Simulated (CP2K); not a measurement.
# CHBrF2 (SMILES FC(F)Br) at B3LYP/6-31G(d) (spherical functions)

What is the energy change on altering one bond length of CHBrF2 at B3LYP/6-31G* (spherical functions)? 

The calculation is run with CP2K 2026.2.

11 further runs of the same task are left out: 6 that didn't finish, 5 set aside as unsound or not needed.

**The experiment to reproduce.**

NIST CCCBDB quotes, for the gas: dipole moment 1.5 D.

The results are compared with them further down.

## 1. The structure to begin with

CHBrF2: 5 atoms, total charge 0, spin state singlet. As SMILES, `FC(F)Br`. The coordinates come from a PBE0-D4/def2-TZVP relaxation.

Bond lengths: F1–C2 1.332 Å, C2–F3 1.332 Å, C2–Br4 1.938 Å, C2–H5 1.090 Å. Angles: F1–C2–F3 108.5°, F1–C2–Br4 109.7°, F3–C2–Br4 109.7°, F1–C2–H5 110.3°, F3–C2–H5 110.3°, Br4–C2–H5 108.2°.

## 2. The energy at B3LYP/6-31G(d) (spherical functions)

Input file run.inp:

```
&FORCE_EVAL
    METHOD QS
    &DFT
        BASIS_SET_FILE_NAME ./6_31gs.basis
        POTENTIAL_FILE_NAME POTENTIAL
        CHARGE 0
        MULTIPLICITY 1
        &QS
            METHOD GAPW
            EPS_DEFAULT 1.0E-10
        &END QS
        &MGRID
            CUTOFF 280
            REL_CUTOFF 50
            NGRIDS 4
        &END MGRID
        &POISSON
            PERIODIC NONE
            POISSON_SOLVER MULTIPOLE
        &END POISSON
        &SCF
            SCF_GUESS ATOMIC
            EPS_SCF 1.0E-07
            MAX_SCF 100
            ADDED_MOS 10
            &DIAGONALIZATION
                ALGORITHM STANDARD
            &END DIAGONALIZATION
            &MIXING
                METHOD DIRECT_P_MIXING
                ALPHA 0.4
            &END MIXING
        &END SCF
        &XC
            &XC_FUNCTIONAL
                &HYB_GGA_XC_B3LYP
                &END HYB_GGA_XC_B3LYP
            &END XC_FUNCTIONAL
            &HF
                FRACTION 0.2
                &SCREENING
                    EPS_SCHWARZ 1.0E-10
                    SCREEN_ON_INITIAL_P F
                &END SCREENING
                &INTERACTION_POTENTIAL
                    POTENTIAL_TYPE COULOMB
                &END INTERACTION_POTENTIAL
                &MEMORY
                    MAX_MEMORY 1050
                &END MEMORY
            &END HF
        &END XC
        &PRINT
            &MOMENTS
                PERIODIC F
                REFERENCE COM
                MAX_MOMENT 1
            &END MOMENTS
            &MO ON
                ENERGIES T
                OCCUPATION_NUMBERS T
                NDIGITS 6
                &EACH
                    QS_SCF 0
                &END EACH
                ADD_LAST NUMERIC
            &END MO
            &LOWDIN ON
            &END LOWDIN
            &HIRSHFELD OFF
            &END HIRSHFELD
        &END PRINT
    &END DFT
    &SUBSYS
        &CELL
            ABC [angstrom] 9.4 8.7 9.1
            PERIODIC NONE
        &END CELL
        &COORD
            F      0.174340    -0.623850     1.201130
            C      0.141760     0.019230     0.034970
            F      0.707870    -0.753840    -0.890480
            Br    -1.695370     0.389750    -0.456680
            H      0.671400     0.968700     0.111060
        &END COORD
        &TOPOLOGY
            &CENTER_COORDINATES
            &END CENTER_COORDINATES
        &END TOPOLOGY
        &KIND F
            BASIS_SET 6-31Gs
            POTENTIAL ALL
            LEBEDEV_GRID 194
            RADIAL_GRID 100
        &END KIND
        &KIND C
            BASIS_SET 6-31Gs
            POTENTIAL ALL
            LEBEDEV_GRID 194
            RADIAL_GRID 100
        &END KIND
        &KIND Br
            BASIS_SET 6-31Gs
            POTENTIAL ALL
            LEBEDEV_GRID 194
            RADIAL_GRID 100
        &END KIND
        &KIND H
            BASIS_SET 6-31Gs
            POTENTIAL ALL
            LEBEDEV_GRID 194
            RADIAL_GRID 100
        &END KIND
    &END SUBSYS
&END FORCE_EVAL

&GLOBAL
    PROJECT_NAME run
    RUN_TYPE ENERGY
    PRINT_LEVEL MEDIUM
&END GLOBAL
```

The run is started by

```console
$ OMP_NUM_THREADS=1 cp2k.psmp run.inp > run.out
```

The program printed (excerpt; [...] marks lines left out):

```text
CP2K| version string:                                       CP2K version 2026.2
[...]
 GLOBAL| Method name                                                        CP2K
[...]
 GLOBAL| Run type                                                         ENERGY
[...]
 DFT| Spin restricted Kohn-Sham (RKS) calculation                            RKS
 DFT| Multiplicity                                                             1
[...]
 DFT| Charge                                                                   0
[...]
 FUNCTIONAL| HYB_GGA_XC_B3LYP:
[...]
 QS| Method:                                                                GAPW
[...]
 QS| Density cutoff [a.u.]:                                                140.0
[...]
 QS| Relative density cutoff [a.u.]:                                        25.0
[...]
                             - Atoms:                                          5
[...]
                             - Spherical basis functions:                     76
[...]
 Number of electrons:                                                         60
[...]
     1 P_Mix/Diag. 0.40E+00    5.5     0.53876877     -2812.7932208770 -2.81E+03
[...]
    14 DIIS/Diag.  0.32E-07    1.0     0.00000001     -2812.2443830264 -1.36E-12
  *** SCF run converged in    14 steps ***
[...]
  Overlap energy of the core charge distribution:               0.00000103127802
  Self energy of the core charge distribution:               -930.78223979351867
  Core Hamiltonian energy:                                  -2090.86196580542446
  Hartree energy:                                             149.81748444363038
  Exchange-correlation energy:                                -16.06801643704398
  Hartree-Fock Exchange energy:                               -23.04773570331369
[...]
                     Mulliken Population Analysis
 #  Atom  Element  Kind  Atomic population                           Net charge
       1     F        1          9.259352                             -0.259352
       2     C        2          5.563615                              0.436385
       3     F        1          9.259786                             -0.259786
       4     Br       3         35.087002                             -0.087002
       5     H        4          0.830244                              0.169756
 # Total charge                             60.000000                 -0.000000
[...]
  Dipole moment [Debye]
    X=  0.8971261E+00 Y=  0.1062938E+01 Z=  0.1643762E+00  Total=      1.4006039
 ENERGY| Total FORCE_EVAL ( QS ) energy [hartree]          -2812.244383026385094
[...]
```

Wall time 19 s (1 thread of Arm Neoverse V2, shared host); peak memory 0.49 GiB.

## 3. The distorted shape

Input file calc.inp:

```
&GLOBAL
  PROJECT_NAME calc
  RUN_TYPE ENERGY
  PRINT_LEVEL MEDIUM
&END GLOBAL
&FORCE_EVAL
  METHOD Quickstep
  &DFT
    BASIS_SET_FILE_NAME ./6_31gs.basis
    POTENTIAL_FILE_NAME POTENTIAL
    CHARGE 0
    MULTIPLICITY 1
    ! Quickstep
    &QS
      METHOD GAPW
      EPS_DEFAULT 1.0E-10
    &END QS
    ! real-space grids
    &MGRID
      CUTOFF 280
      REL_CUTOFF 50
      NGRIDS 4
    &END MGRID
    ! cluster boundary conditions
    &POISSON
      PERIODIC NONE
      POISSON_SOLVER MULTIPOLE
    &END POISSON
    &SCF
      SCF_GUESS ATOMIC
      EPS_SCF 1.0E-07
      MAX_SCF 80
      ADDED_MOS 3
      &DIAGONALIZATION
        ALGORITHM STANDARD
      &END DIAGONALIZATION
      &MIXING
        METHOD DIRECT_P_MIXING
        ALPHA 0.4
      &END MIXING
    &END SCF
    ! exchange and correlation
    &XC
      &XC_FUNCTIONAL
        &HYB_GGA_XC_B3LYP
        &END HYB_GGA_XC_B3LYP
      &END XC_FUNCTIONAL
      &HF
        FRACTION 0.2
        &SCREENING
          EPS_SCHWARZ 1.0E-10
          SCREEN_ON_INITIAL_P F
        &END SCREENING
        &INTERACTION_POTENTIAL
          POTENTIAL_TYPE COULOMB
        &END INTERACTION_POTENTIAL
        &MEMORY
          MAX_MEMORY 1050
        &END MEMORY
      &END HF
    &END XC
    &PRINT
      &MOMENTS
        PERIODIC F
        REFERENCE COM
        MAX_MOMENT 1
      &END MOMENTS
      &MO ON
        ENERGIES T
        OCCUPATION_NUMBERS T
        NDIGITS 6
        &EACH
          QS_SCF 0
        &END EACH
        ADD_LAST NUMERIC
      &END MO
      &LOWDIN ON
      &END LOWDIN
      &HIRSHFELD OFF
      &END HIRSHFELD
      &MO_MOLDEN ON
        NDIGITS 8
      &END MO_MOLDEN
    &END PRINT
  &END DFT
  &SUBSYS
    &CELL
      ABC [angstrom] 9.7 9.1 9.6
      PERIODIC NONE
    &END CELL
    &COORD
      F     -0.108716    -0.237314     1.663856
      C     -0.141296     0.405766     0.497696
      F      0.707870    -0.753840    -0.890480
      Br    -1.978426     0.776286     0.006046
      H      0.388344     1.355236     0.573786
    &END COORD
    &TOPOLOGY
      &CENTER_COORDINATES
      &END CENTER_COORDINATES
    &END TOPOLOGY
    &KIND F
      BASIS_SET 6-31Gs
      POTENTIAL ALL
      LEBEDEV_GRID 194
      RADIAL_GRID 100
    &END KIND
    &KIND C
      BASIS_SET 6-31Gs
      POTENTIAL ALL
      LEBEDEV_GRID 194
      RADIAL_GRID 100
    &END KIND
    &KIND Br
      BASIS_SET 6-31Gs
      POTENTIAL ALL
      LEBEDEV_GRID 194
      RADIAL_GRID 100
    &END KIND
    &KIND H
      BASIS_SET 6-31Gs
      POTENTIAL ALL
      LEBEDEV_GRID 194
      RADIAL_GRID 100
    &END KIND
  &END SUBSYS
&END FORCE_EVAL
```

The run is started by

```console
$ OMP_NUM_THREADS=1 cp2k.psmp calc.inp > calc.out
```

The program printed (excerpt; [...] marks lines left out):

```text
CP2K| version string:                                       CP2K version 2026.2
[...]
 GLOBAL| Method name                                                        CP2K
[...]
 GLOBAL| Run type                                                         ENERGY
[...]
 DFT| Spin restricted Kohn-Sham (RKS) calculation                            RKS
 DFT| Multiplicity                                                             1
[...]
 DFT| Charge                                                                   0
[...]
 FUNCTIONAL| HYB_GGA_XC_B3LYP:
[...]
 QS| Method:                                                                GAPW
[...]
 QS| Density cutoff [a.u.]:                                                140.0
[...]
 QS| Relative density cutoff [a.u.]:                                        25.0
[...]
                             - Atoms:                                          5
[...]
                             - Spherical basis functions:                     76
[...]
 Number of electrons:                                                         60
[...]
     1 P_Mix/Diag. 0.40E+00    5.5     0.47841396     -2812.3369564054 -2.81E+03
[...]
    16 DIIS/Diag.  0.12E-06    1.0     0.00000009     -2812.1426949212  1.82E-12
  *** SCF run converged in    16 steps ***
[...]
  Overlap energy of the core charge distribution:               0.00000101065169
  Self energy of the core charge distribution:               -930.78223979351867
  Core Hamiltonian energy:                                  -2091.42471347599940
  Hartree energy:                                             150.49967203301853
  Exchange-correlation energy:                                -15.97877779386323
  Hartree-Fock Exchange energy:                               -23.00129033382112
[...]
                     Mulliken Population Analysis
 #  Atom  Element  Kind  Atomic population                           Net charge
       1     F        1          9.201582                             -0.201582
       2     C        2          5.715976                              0.284024
       3     F        1          9.340405                             -0.340405
       4     Br       3         34.966160                              0.033840
       5     H        4          0.775877                              0.224123
 # Total charge                             60.000000                 -0.000000
[...]
 ENERGY| Total FORCE_EVAL ( QS ) energy [hartree]          -2812.142694921201837
[...]
```

Run time: 22 s. Hardware: 1 thread of Arm Neoverse V2, shared host; peak memory 0.53 GiB.

## 4. What came out

Level: B3LYP/6-31G* (spherical functions).

```
                                                         quantity           value
                                        first shape: total energy  -2812.24438 Eh
                                       first shape: dipole moment          1.40 D
                                         first shape: HOMO energy        -8.35 eV
                                         first shape: LUMO energy        -0.59 eV
                                       first shape: HOMO–LUMO gap         7.76 eV
                                    distorted shape: total energy  -2812.14269 Eh
                                   distorted shape: dipole moment          3.23 D
                                     distorted shape: HOMO energy        -8.67 eV
                                     distorted shape: LUMO energy        -3.34 eV
                                   distorted shape: HOMO–LUMO gap         5.33 eV
energy change with the C2–F3 bond stretched from 1.332 to 1.998 Å        2.767 eV
```

What this shows: With the C2–F3 bond stretched from 1.332 to 1.998 Å the energy rises by 2.77 eV (64 kcal/mol). The first shape isn't relaxed at this level, so the change isn't measured from a minimum. Experiment gives 1.50 D for the dipole moment (NIST CCCBDB), so the computed value is 0.10 D (7 %) too low.
